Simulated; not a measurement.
# AsH+ (doublet): one geometry, many settings

What do other methods and options give for AsH+ (doublet) at this geometry, and how long do they take?

Computed with an electronic-structure code, Gaussian basis. Level: the settings change from run to run.

12 further runs of the same task are left out: 1 for a known fault of the program, 4 that didn't finish, 7 set aside as unsound or not needed.

**1. The system**

The geometry is a PBE0/def2-TZVP stationary point (not a proven minimum) of the parent state, kept for this charge and spin. No spin-orbit coupling is included. The filled d shell of As may be among the frozen orbitals whatever the setting's name suggests; the logs give the count.

2 atoms, charge 1, spin multiplicity 2.

Atoms are counted from 1 here; the program's logs count them from 0.

Bond lengths: As1–H2 1.529 Å.

**2. HF/6-31G***

The input, in.yaml:

```yaml
crystal:
  periodic: [false, false, false]
  atoms:
    - {symbol: As, position_ang: [0.000000, 0.000000, 0.000000]}
    - {symbol: H, position_ang: [0.000000, 0.000000, 1.529400]}
basis:
  gaussian: {orbitals: "6-31G*"}
total_charge: 1
magnetization: {spin_polarized: true, initial_magnetization: 1}
hamiltonian: {xc: hf, pseudopotentials: {relativity: scalar}}
output: {orbitals: {seedname: orbitals}}
```

Run with:

```bash
$ dft run in.yaml --threads 1 --pin off --events-out ev --progress --plain --max-ram 2393MiB
```

Output:

```text
Functional definition: HF
  name "HF"
  cite "Fock, Z. Phys. 61, 126 (1930) doi:10.1007/BF01340294"
  parent pbe
  exchange = exact_x
  correlation = 0
363 factors; integrals over basis functions are off by at most 6.4e-4 eV
mean field evaluation 1: about -61331.2061 eV, gradient 9.0e0 eV
mean field evaluation 2: about -61331.2133 eV, gradient 9.0e0 eV
mean field evaluation 4: about -61331.4975 eV, gradient 1.0e0 eV
mean field evaluation 8: about -61331.5055 eV, gradient 7.4e-4 eV
mean field evaluation 16: about -61331.4067 eV, gradient 8.6e-1 eV
mean field evaluation 32: about -61331.4299 eV, gradient 2.7e0 eV
mean field -61331.50552871 eV, -2253.8912561924 hartree, gradient 6.3e-6 eV, S^2 0.759736; 0 other end points of the search recorded, 0 dependent functions left out
reference -61331.50552871 eV, -2253.8912561924 hartree; 17, 16 occupied and 20, 21 virtual orbitals, 363 factors
Total energy: -61331.50552871 eV, -2253.8912561924 hartree
Relativity: scalar
```

Wall time 0.39 s (1 thread of Arm Neoverse V2, shared host).

From the report: ⟨S²⟩ of the determinant 0.760 (pure doublet: 0.75).

**3. CCSDT(Q)/B on UHF/6-31G**

The input, in.yaml:

```yaml
crystal:
  periodic: [false, false, false]
  atoms:
    - {symbol: As, position_ang: [0.000000, 0.000000, 0.000000]}
    - {symbol: H, position_ang: [0.000000, 0.000000, 1.529400]}
basis:
  gaussian: {orbitals: 6-31G}
total_charge: 1
magnetization: {spin_polarized: true, initial_magnetization: 1}
correlation: {method: ccsdt_q_b, electrons: outside_noble_gas}
accuracy: high
```

Same command.

Output, shortened:

```text
Functional definition: HF
  name "HF"
  cite "Fock, Z. Phys. 61, 126 (1930) doi:10.1007/BF01340294"
  parent pbe
[...]
441 factors; integrals over basis functions are off by at most 3.9e-9 eV
[...]
mean field -60792.19638306 eV, -2234.0720106466 hartree, gradient 1.8e-8 eV, S^2 0.753469; 6 other end points of the search recorded, 0 dependent functions left out
determinant -60792.19638306 eV, -2234.0720106466 hartree, with singles and doubles -60793.46551172 eV, -2234.1186502649 hartree
determinant -60790.01114399 eV, -2233.9917045922 hartree, with singles and doubles -60791.19411621 eV, -2234.0351780194 hartree
determinant -60789.79678007 eV, -2233.9838268633 hartree, with singles and doubles -60791.47522568 eV, -2234.0455086019 hartree
14 core orbitals not correlated: weight in the atoms' cores, before any rotation towards them, 0.999 or more for the frozen orbitals, at most 0.000 for the correlated occupied ones
reference -60792.19638306 eV, -2234.0720106466 hartree; 3, 2 occupied and 14, 15 virtual orbitals, 441 factors
second order -0.88841602 eV of doubles, -0.00000000 eV of singles
cycle   1  -1.13292344 eV  change   -2.4e-1 eV  update   4.7e-2
[...]
cycle  19  -1.29189776 eV  change   3.3e-10 eV  update  4.4e-10
perturbative correction -0.00047412 eV, -0.0000174236 hartree
Total energy: -60793.48875494 eV, -2234.1195044372 hartree
```

It took 1.8 s on 1 thread of Arm Neoverse V2, shared host.

From the report: ⟨S²⟩ of the determinant 0.753 (pure doublet: 0.75); correlation -1.2924 eV; T1 0.009; largest double amplitude 0.10.

**4. HF/aug-cc-pVDZ**

The input, in.yaml:

```yaml
crystal:
  periodic: [false, false, false]
  atoms:
    - {symbol: As, position_ang: [0.000000, 0.000000, 0.000000]}
    - {symbol: H, position_ang: [0.000000, 0.000000, 1.529400]}
basis:
  gaussian: {orbitals: aug-cc-pVDZ}
total_charge: 1
magnetization: {spin_polarized: true, initial_magnetization: 1}
hamiltonian: {xc: hf}
scf: {lower_state_search: light}
output: {orbitals: {seedname: orbitals}}
```

Launched as before.

Output:

```text
Functional definition: HF
  name "HF"
  cite "Fock, Z. Phys. 61, 126 (1930) doi:10.1007/BF01340294"
  parent pbe
  exchange = exact_x
  correlation = 0
509 factors; integrals over basis functions are off by at most 1.1e-3 eV
mean field evaluation 1: about -60800.7305 eV, gradient 5.6e0 eV
mean field evaluation 2: about -60800.7305 eV, gradient 5.6e0 eV
mean field evaluation 4: about -60801.0288 eV, gradient 3.9e-1 eV
mean field evaluation 8: about -60801.0311 eV, gradient 1.1e-4 eV
mean field evaluation 16: about -60801.0067 eV, gradient 3.3e-1 eV
mean field evaluation 32: about -60800.9986 eV, gradient 1.6e0 eV
mean field -60801.03105863 eV, -2234.3966789857 hartree, gradient 8.0e-6 eV, S^2 0.761181; 0 other end points of the search recorded, 0 dependent functions left out
reference -60801.03105863 eV, -2234.3966789857 hartree; 17, 16 occupied and 28, 29 virtual orbitals, 509 factors
Total energy: -60801.03105863 eV, -2234.3966789857 hartree
```

It took 0.63 s on 1 thread of Arm Neoverse V2, shared host.

From the report: ⟨S²⟩ of the determinant 0.761 (pure doublet: 0.75).

**5. MRCISD+Q(5,4)/aug-cc-pVDZ**

The input, in.yaml:

```yaml
crystal:
  periodic: [false, false, false]
  atoms:
    - {symbol: As, position_ang: [0.000000, 0.000000, 0.000000]}
    - {symbol: H, position_ang: [0.000000, 0.000000, 1.529400]}
basis:
  gaussian: {orbitals: aug-cc-pVDZ}
total_charge: 1
magnetization: {spin_polarized: false, initial_magnetization: 1}
correlation: {method: fic_mrcisd_q, electrons: outside_noble_gas, active_space: {window: {electrons: 5, orbitals: 4}, states: [{multiplicity: 2, weights: [1, 1, 1, 1]}]}}
scf: {lower_state_search: off}
```

Launched as before.

Output, shortened:

```text
Functional definition: HF
  name "HF"
  cite "Fock, Z. Phys. 61, 126 (1930) doi:10.1007/BF01340294"
  parent pbe
[...]
760 factors; integrals over basis functions are off by at most 2.7e-7 eV
[...]
mean field -60800.91882160 eV, -2234.3925543508 hartree, gradient 1.6e-6 eV, S^2 0.750000; 0 other end points of the search recorded, 0 dependent functions left out
reference -60800.91882160 eV, -2234.3925543508 hartree; 17, 16 occupied and 28, 29 virtual orbitals, 760 factors
state -60801.16885540 eV, -2234.4017429233 hartree
state -60801.16885540 eV, -2234.4017429233 hartree
state -60797.45212070 eV, -2234.2651554425 hartree
state -60797.45212070 eV, -2234.2651554425 hartree
contracted CI cycle   1: correlation 0.00000000 eV, 0.0000000000 hartree, residual 1.04e1 eV
contracted CI cycle   2: correlation -2.13531930 eV, -0.0784715370 hartree, residual 2.05e0 eV
[...]
contracted CI cycle   2: correlation -2.34115404 eV, -0.0860358241 hartree, residual 1.97e0 eV
contracted CI cycle   3: correlation -2.43479485 eV, -0.0894770606 hartree, residual 4.25e-1 eV
contracted CI cycle   4: correlation -2.43900356 eV, -0.0896317278 hartree, residual 1.08e-1 eV
contracted CI cycle   5: correlation -2.43924288 eV, -0.0896405225 hartree, residual 2.38e-2 eV
contracted CI cycle   6: correlation -2.43925704 eV, -0.0896410427 hartree, residual 5.95e-3 eV
contracted CI cycle   7: correlation -2.43925787 eV, -0.0896410735 hartree, residual 1.46e-3 eV
contracted CI cycle   8: correlation -2.43925793 eV, -0.0896410755 hartree, residual 3.38e-4 eV
state -60797.45212070 eV, -2234.2651554425 hartree; corrected -60800.06413979 eV, -2234.3611453736 hartree
state -60797.45212070 eV, -2234.2651554425 hartree; corrected -60800.06413979 eV, -2234.3611453736 hartree
Total energy: -60801.79958570 eV, -2234.4249218343 hartree
Checks for a lower state left out: stability, starts, cluster_reference, orbital_swaps, neighbouring_geometries, increment
```

Run time: 1.5 s. Hardware: 1 thread of Arm Neoverse V2, shared host.

From the report: 6 determinants; active occupations (of the averaged states) 1.99, 1.49, 0.76, 0.76.

**6. CISDTQ/cc-pVDZ**

The input, in.yaml:

```yaml
crystal:
  periodic: [false, false, false]
  atoms:
    - {symbol: As, position_ang: [0.000000, 0.000000, 0.000000]}
    - {symbol: H, position_ang: [0.000000, 0.000000, 1.529400]}
basis:
  gaussian: {orbitals: cc-pVDZ}
total_charge: 1
magnetization: {spin_polarized: false, initial_magnetization: 1}
correlation: {active_space: {ras: {orbitals: [2, 1, 15], electrons: 5, max_holes: 4, max_particles: 4}, fixed_orbitals: true}}
accuracy: high
```

Same command.

Output:

```text
Functional definition: HF
  name "HF"
  cite "Fock, Z. Phys. 61, 126 (1930) doi:10.1007/BF01340294"
  parent pbe
  exchange = exact_x
  correlation = 0
574 factors; integrals over basis functions are off by at most 4.5e-9 eV
mean field evaluation 1: about -60800.7107 eV, gradient 5.9e0 eV
mean field evaluation 2: about -60800.7143 eV, gradient 5.9e0 eV
mean field evaluation 4: about -60800.8763 eV, gradient 2.1e-1 eV
mean field evaluation 8: about -60800.8764 eV, gradient 1.2e-4 eV
mean field evaluation 16: about -60800.8764 eV, gradient 8.4e-5 eV
mean field -60800.87637360 eV, -2234.3909944158 hartree, gradient 6.5e-9 eV, S^2 0.750000; 2 other end points of the search recorded, 0 dependent functions left out
reference -60800.87637360 eV, -2234.3909944158 hartree; 17, 16 occupied and 15, 16 virtual orbitals, 574 factors
state -60803.38756307 eV, -2234.4832789264 hartree
Total energy: -60803.38756307 eV, -2234.4832789264 hartree
```

Wall time 1.1 s (1 thread of Arm Neoverse V2, shared host).

From the report: 19,301 determinants.

**7. CCSD on ROHF/def2-TZVP**

The input, in.yaml:

```yaml
crystal:
  periodic: [false, false, false]
  atoms:
    - {symbol: As, position_ang: [0.000000, 0.000000, 0.000000]}
    - {symbol: H, position_ang: [0.000000, 0.000000, 1.529400]}
basis:
  gaussian: {orbitals: def2-TZVP}
total_charge: 1
magnetization: {spin_polarized: false, initial_magnetization: 1}
correlation: {method: ccsd, electrons: outside_noble_gas}
scf: {lower_state_search: off}
```

Launched as before.

Output, shortened:

```text
Functional definition: HF
  name "HF"
  cite "Fock, Z. Phys. 61, 126 (1930) doi:10.1007/BF01340294"
  parent pbe
[...]
370 factors; integrals over basis functions are off by at most 1.4e-3 eV
[...]
mean field -60801.67742291 eV, -2234.4204324348 hartree, gradient 1.1e-6 eV, S^2 0.750000; 0 other end points of the search recorded, 0 dependent functions left out
14 core orbitals not correlated: weight in the atoms' cores, before any rotation towards them, 1.000 or more for the frozen orbitals, at most 0.000 for the correlated occupied ones
reference -60801.67742291 eV, -2234.4204324348 hartree; 3, 2 occupied and 37, 38 virtual orbitals, 370 factors
second order -2.20438973 eV of doubles, -0.07222273 eV of singles
cycle   1  -2.68463509 eV  change   -4.1e-1 eV  update   5.1e-2
[...]
cycle  10  -2.86094518 eV  change   -2.8e-6 eV  update   2.5e-6
Total energy: -60804.53836809 eV, -2234.5255702309 hartree
Checks for a lower state left out: stability, starts, cluster_reference, orbital_swaps, neighbouring_geometries, increment
```

Wall time 0.52 s (1 thread of Arm Neoverse V2, shared host).

From the report: correlation -2.8609 eV; T1 0.019; largest double amplitude 0.07.

**8. All runs side by side**

Where basis and cores are those of an earlier FCI/aug-cc-pVDZ run (-60803.4935 eV), and the state is the same kind, the miss against it is given.

```csv
level,correlated,functions,energy (eV),from FCI (meV),time
HF/6-31G* (relativity set),,37,-61331.5055,,0.39 s
CCSDT(Q)/B on UHF/6-31G,outside noble gas,31,-60793.4888,,1.8 s
HF/aug-cc-pVDZ,,45,-60801.0311,2462.5,0.63 s
"MRCISD+Q(5,4)/aug-cc-pVDZ (mean of several states)",outside noble gas,45,-60801.7996,,1.5 s
CISDTQ/cc-pVDZ,outside noble gas,32,-60803.3876,,1.1 s
CCSD on ROHF/def2-TZVP,outside noble gas,54,-60804.5384,,0.52 s
```

**9. Summary of results**

| quantity | value |
| --- | --- |
| runs | 6 |
| quickest | HF/6-31G* (relativity set), 0.39 s |
| slowest | CCSDT(Q)/B on UHF/6-31G, 1.8 s |

What this shows: Total energies in different bases, with other cores or another treatment of relativity can't be set against each other. CCSDT(Q)/B on UHF/6-31G took 5 times as long as HF/6-31G* (relativity set); the jobs differ in more than the method. Hartree-Fock, CASSCF and CASCI lack dynamic correlation by design.
